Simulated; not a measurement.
# LuPd3: stress in a strained cell, part 2 of 2

Aim: deform LuPd3 (zz strain of -2 %) and compute stress, forces and field gradients with LAPW, PAW and all-electron datasets made for the crystal.

DFT LDA; a database cell (COD). «Crystal datasets» are all-electron PAW datasets made for this crystal.

## 5. All-electron PAW on datasets made for the crystal

The input, input.yaml:

```yaml
crystal:
  lattice:
    - [4.029, 0.0, 0.0]
    - [0.0, 4.029, 0.0]
    - [0.0, 0.0, 3.94842]
  atoms:
    - { symbol: Lu, position: [0.0, 0.0, 0.0] }
    - { symbol: Pd, position: [0.0, 0.5, 0.5] }
    - { symbol: Pd, position: [0.5, 0.0, 0.5] }
    - { symbol: Pd, position: [0.5, 0.5, 0.0] }
kpoints:
  mp_grid: { grid: [10, 10, 10] }
scf:
  occupations: { method: fermi_dirac, width: 0.05 }
hamiltonian:
  xc: lda
  pseudopotentials: { kind: all_electron, datasets: crystal }
output:
  forces: true
  stress: true
  eigenvalues: true
  efg: { contact_densities: true }
```

On the command line:

```console
> dft run input.yaml --threads 1 --pin off --max-ram 4096MiB --backend cpu --events-out ev --progress --plain --runs-dir out
```

The program printed:

```text
hamiltonian.pseudopotentials.datasets: crystal makes datasets for this crystal and solves the spheres of its atoms anew in each pass: cutoff 340.0 eV, the density's 1360.0 eV; for an error of 0.50 meV an atom under PBE, 2.0 meV for the cell; an energy difference from a run of another recipe may be off by several times the error for the cell, under r2SCAN by more, where some 0.1 meV an atom stays at smaller errors; Pd in spheres of 1.376 Å, 18 of its electrons in bands; Lu in spheres of 1.376 Å, 25 of its electrons in bands
Pd, Lu: output.efg is read without spin–orbit coupling, which moves field gradients at and beside such atoms by some per cent and up to a factor of two; PAW files take it under magnetization.noncollinear and magnetization.spin_orbit
Engine: dft
Pseudopotentials: kind: all_electron
Pseudopotential: Lu, paw, valence charge 25, recommended cutoff 340 eV (normal), Koelling and Harmon's equation, gaussian nucleus
Pseudopotential: Pd, paw, valence charge 18, recommended cutoff 340 eV (normal), Koelling and Harmon's equation, gaussian nucleus
Functional definition: SPW92
  exchange = slater_x
  correlation = pw_c
Crystal: 4 atoms, lattice volume = 64.094 Å³
Basis set: ecut = 340 eV, 923 PW (Γ)
Bands: 48, of which v1, the nominal top of the filled ones, is band 40 counted from 1 (39 counted from 0)
Symmetry: 16 space group operations
Space group: P4/mmm (ITA 123), of the structure as read, at distance tolerance 4.0e-5 Å
k-points: 126 of 1000
Non-local potential: Lu, projectors of the file, l = 0: 2, l = 1: 2, l = 2: 1, l = 3: 2
Non-local potential: Pd, projectors of the file, l = 0: 2, l = 1: 2, l = 2: 2
PAW form: soft (Blöchl's): semilocal exchange-correlation on the pseudo side does not see the compensation charge
PAW one-centre angular grid: Lu, 590 points (default); XC on its mesh's 1827 points in the sphere
PAW one-centre angular grid: Pd, 590 points (default); XC on its mesh's 1877 points in the sphere
Initial density: superposition of atomic densities (neutral atoms: chi_scale 0, normalization atom)
Initial wavefunctions: pseudopotential atomic-orbital guess
Functional: x = slater, c = lda
iter 1 solved again at ethr=1.04e-2 eV; its pass at ethr=1.00e-1 eV (dr2=8.25e0 eV) is discarded
SCF iter   1: F=—  HF=-807544.877301 eV  |F-HF|=—  |Δ(HF+E_count)|=         —  Δρ=1.13e-1  dr2=8.85e0  ethr=1.04e-2  ⟨swp⟩=2.0  Hψ=28363  notcnv=0
preconditioner: auto → Kerker (q_TF=auto, 2.825 Å⁻¹)  [metal: Δε(μ)=0.009 eV  Ē_g=10.475 eV  σ=0.050 eV  W_gap=0.04  n_scr=26 (ndim 8)  ℏωp=33.8 eV  f_vac=0.000  D(μ)=2.93/eV (n_scr^D=26)]
iter 2 solved again at ethr=3.54e-4 eV; its pass at ethr=1.04e-2 eV (dr2=2.80e-1 eV) is discarded
SCF iter   2: F=—  HF=-807543.367894 eV  |F-HF|=—  |Δ(HF+E_count)|=    1.51e0  Δρ=2.00e-2  dr2=2.75e-1  ethr=3.54e-4  ⟨swp⟩=3.2  Hψ=24801  notcnv=0  defer=2
SCF iter   3: F=—  HF=-807543.100569 eV  |F-HF|=—  |Δ(HF+E_count)|=   2.67e-1  Δρ=1.69e-2  dr2=1.88e-1  ethr=3.48e-4  ⟨swp⟩=3.0  Hψ=12621  notcnv=0  defer=2
SCF iter   4: F=—  HF=-807543.132899 eV  |F-HF|=—  |Δ(HF+E_count)|=   3.23e-2  Δρ=1.24e-2  dr2=1.37e-1  ethr=2.38e-4  ⟨swp⟩=3.1  Hψ=15652  notcnv=0
SCF iter   5: F=—  HF=-807543.163319 eV  |F-HF|=—  |Δ(HF+E_count)|=   3.04e-2  Δρ=1.17e-2  dr2=1.15e-1  ethr=1.73e-4  ⟨swp⟩=2.7  Hψ=12255  notcnv=0  defer=4
SCF iter   6: F=—  HF=-807543.149436 eV  |F-HF|=—  |Δ(HF+E_count)|=   1.39e-2  Δρ=2.16e-3  dr2=6.82e-3  ethr=1.46e-4  ⟨swp⟩=2.6  Hψ=12204  notcnv=0  defer=2
SCF iter   7: F=—  HF=-807543.154489 eV  |F-HF|=—  |Δ(HF+E_count)|=   5.05e-3  Δρ=1.56e-3  dr2=1.36e-3  ethr=8.64e-6  ⟨swp⟩=3.0  Hψ=14093  notcnv=0  defer=2
SCF iter   8: F=—  HF=-807543.154596 eV  |F-HF|=—  |Δ(HF+E_count)|=   1.08e-4  Δρ=5.34e-4  dr2=1.59e-4  ethr=1.72e-6  ⟨swp⟩=2.0  Hψ=11077  notcnv=0
SCF iter   9: F=—  HF=-807543.154577 eV  |F-HF|=—  |Δ(HF+E_count)|=   1.93e-5  Δρ=3.25e-4  dr2=8.43e-5  ethr=2.02e-7  ⟨swp⟩=3.0  Hψ=14365  notcnv=0
SCF iter  10: F=—  HF=-807543.154555 eV  |F-HF|=—  |Δ(HF+E_count)|=   2.17e-5  Δρ=1.43e-4  dr2=1.50e-5  ethr=1.07e-7  ⟨swp⟩=3.0  Hψ=12030  notcnv=0
SCF iter  11: F=—  HF=-807543.154552 eV  |F-HF|=—  |Δ(HF+E_count)|=   3.92e-6  Δρ=4.17e-5  dr2=1.46e-6  ethr=1.90e-8  ⟨swp⟩=3.0  Hψ=12290  notcnv=0
SCF iter  12: F=—  HF=-807543.154552 eV  |F-HF|=—  |Δ(HF+E_count)|=   3.29e-7  Δρ=2.40e-5  dr2=4.15e-7  ethr=1.85e-9  ⟨swp⟩=3.0  Hψ=13002  notcnv=0
SCF iter  13: F=—  HF=-807543.154552 eV  |F-HF|=—  |Δ(HF+E_count)|=   1.09e-8  Δρ=9.52e-6  dr2=1.00e-7  ethr=5.26e-10  ⟨swp⟩=2.6  Hψ=11198  notcnv=0
SCF iter  14: F=-807543.154552 eV  HF=-807543.154552 eV  |F-HF|=5.73e-8  |Δ(HF+E_count)|=   3.20e-8  Δρ=7.97e-6  dr2=5.65e-8  ethr=1.27e-10  ⟨swp⟩=3.0  Hψ=13116  notcnv=0
SCF 1 converged in 14 iterations: F = -807543.154555 eV  dr2 = 5.65e-8
  Residual-converged pass: ⟨swp⟩=2.6  Hψ=9448  notcnv=0  max |occ|·‖R‖ = 6.7e-6 eV (tolerance 6.7e-6 eV)  dr2=5.66e-8  dr2_onsite=1.97e-8  max |Δocc| = 2.4e-11
SCF converged after 14 iterations
Free energy (F): -807543.154555 eV
Harris-Foulkes:  -807543.154555 eV  (|F-HF|=5.73e-8)
Internal energy: -807543.137882 eV  (E = F + TS)
E sigma→0 (E₀):  -807543.146218 eV
Entropy (-TS):   -0.016673 eV (-4.168 meV/atom)
Past the cutoff: the bands carry plane waves up to 1.75 times it, of which those up to 1.5 times it add -0.000534 eV an atom, each by itself; the spheres take 0.000639 eV an atom off the energy for waves past 1.75 times it
By the cutoff:   a pressure is off by up to 0.012 GPa (1.2 times the spheres' own share and the shells' term, over an atom's volume, and 0.004 GPa: a bound that held against runs at twice the plane waves)
Past the cutoffs: a stress includes 0.0086 GPa for waves and charges beyond them, in addition to the slope of what the spheres take
In the spheres:  the bands' charges fall short by 1.4e-6 e at most (sound up to 1e-3)
Fermi energy:    21.390694 eV
--- Per-component energies (eV) ---
  The terms above E_closure are by the made datasets' own strengths, without shells solved beside the bands.
--- Forces (eV/Å), atoms counted from 1 ---
  atom   1  Lu     0.00000000     0.00000000     0.00000000
  atom   2  Pd    -0.00000000    -0.00000000     0.00000000
  atom   3  Pd    -0.00000000     0.00000000     0.00000000
  atom   4  Pd     0.00000000     0.00000000     0.00000000
  max |Σ_I F_I| component: 6.67e-28 eV/Å
--- Stress (GPa, compression-positive) ---
       -3.911699      -0.000000      -0.000000
       -0.000000      -3.911699      -0.000000
       -0.000000      -0.000000      -2.346307
  P = ⅓ Tr σ = -3.3899 GPa (-33.899 kbar)
--- PAW observables at the nuclei: V_zz in 10²¹ V/m², potentials from the cell's mean, atoms counted from 1 ---
  atom   1  Lu V_zz =    +0.209832   η = 0.0000   by run symmetry: allowed
            electrostatic potential = -13871.403470 V   contact ρ = 6935435.755094 e/Å³
  atom   2  Pd V_zz =    -7.984588   η = 0.0445   by run symmetry: allowed
            electrostatic potential = -7251.890993 V   contact ρ = 862100.559657 e/Å³
  atom   3  Pd V_zz =    -7.984588   η = 0.0445   by run symmetry: allowed
            electrostatic potential = -7251.890993 V   contact ρ = 862100.559656 e/Å³
  atom   4  Pd V_zz =    -7.197674   η = 0.0000   by run symmetry: allowed
            electrostatic potential = -7251.912965 V   contact ρ = 862100.127498 e/Å³
--- Band table (eV; the first three rows and the last of 126) ---
  k-point 0: bands = ["-62.4311", "-62.4000", "-62.3779", "-33.6992", "-28.3375", "-28.3299", "-28.3299", "-28.2551", "-28.2366", "-28.2366", "-28.0791", "-28.0791", "-28.0671", "-4.4585", "-4.4585", "-4.4571", "14.3654", "16.3827", "16.3914", "16.4824", "16.7935", "16.8076", "16.8076", "17.4667", "17.4667", "17.4674", "17.4803", "17.4803", "17.4812", "17.4849", "19.0046", "19.0046", "19.1555", "20.3461", "20.5022", "21.0135", "21.3899", "21.5052", "21.5052", "24.8712", "24.8712", "25.2482", "25.4870"]
  k-point 1: bands = ["-62.4304", "-62.3999", "-62.3786", "-33.6993", "-28.3332", "-28.3273", "-28.3273", "-28.2553", "-28.2366", "-28.2366", "-28.0816", "-28.0816", "-28.0713", "-4.4677", "-4.4597", "-4.4597", "14.5003", "16.4471", "16.4781", "16.5497", "16.8272", "16.8732", "16.8732", "17.4632", "17.4632", "17.4666", "17.4834", "17.4834", "17.4877", "17.4938", "19.0486", "19.0486", "19.0989", "20.3603", "20.4359", "20.9451", "21.2634", "21.2634", "21.3902", "24.2854", "24.8945", "24.8945", "25.4157"]
  k-point 2: bands = ["-62.4286", "-62.3999", "-62.3803", "-33.6997", "-28.3214", "-28.3203", "-28.3203", "-28.2560", "-28.2367", "-28.2367", "-28.0885", "-28.0885", "-28.0832", "-4.4955", "-4.4629", "-4.4629", "14.8915", "16.6105", "16.7244", "16.7416", "16.9182", "17.0602", "17.0602", "17.4539", "17.4539", "17.4662", "17.5009", "17.5009", "17.5114", "17.5263", "18.9386", "19.1641", "19.1641", "20.2497", "20.3946", "20.6940", "20.6940", "20.7461", "21.3909", "22.9291", "24.7630", "24.7630", "25.2192"]
  k-point 125: bands = ["-62.4114", "-62.4114", "-62.3856", "-33.6959", "-28.3571", "-28.3525", "-28.3525", "-28.3114", "-28.1858", "-28.1595", "-28.1595", "-28.0573", "-28.0321", "-4.5179", "-4.5039", "-4.5039", "16.4642", "16.5276", "16.5317", "16.5317", "17.4553", "17.4695", "17.4729", "17.4729", "17.4814", "17.4836", "17.4836", "18.3866", "18.4781", "18.4781", "19.1454", "19.1454", "19.2316", "19.3381", "19.5199", "21.1044", "21.1044", "21.1707", "22.2056", "23.0230", "23.0230", "23.0568", "24.4262"]
```

Run time: 1.8 min. Hardware: 1 thread of AMD EPYC 7R43 (Zen 3), shared host; peak memory 1.4 GiB.

Result: pressure -3.39 GPa; no gap; Vzz Lu1 0.21 (η = 0.00), Pd2 -7.98 (η = 0.04), Pd4 -7.20 (η = 0.00) (10²¹ V/m²).

## 6. Side by side

Stress (GPa, compression positive):

```tsv
method	xx	yy	zz	yz	xz	xy
LAPW	-3.91	-3.91	-2.35	0.00	0.00	0.00
PAW	-3.91	-3.91	-2.35	0.00	0.00	0.00
crystal datasets	-3.91	-3.91	-2.35	0.00	0.00	0.00
```

```
          method  pressure (GPa)  Vzz Lu1 (10²¹ V/m²)  Vzz Pd2 (10²¹ V/m²)  Vzz Pd4 (10²¹ V/m²)  SCF cycles, all passes
            LAPW           -3.39                    –                    –                    –                      14
             PAW           -3.39                 0.22                -8.08                -7.29                       8
crystal datasets           -3.39                 0.21                -7.98                -7.20                      14
```

## 7. Summary of results

This closing draws on all 2 parts.

```
                                 quantity                                              value
                                 pressure  LAPW -3.39, PAW -3.39, crystal datasets -3.39 GPa
largest shear or deviatoric stress (LAPW)                                           1.04 GPa
```

**Reading.** The largest part of the stress beyond the pressure is 1.04 GPa in size, in the zz component; the atoms are carried along and not relaxed. No run of the undeformed cell stands beside it, so the pressure holds what the given cell had before the change. PAW: stress within 0.01 GPa of LAPW. Crystal datasets: stress within 0.01 GPa of LAPW. Spin-orbit coupling is left out, though the cell holds Lu; in elements this heavy it can shift bands and gaps by tenths of an eV.
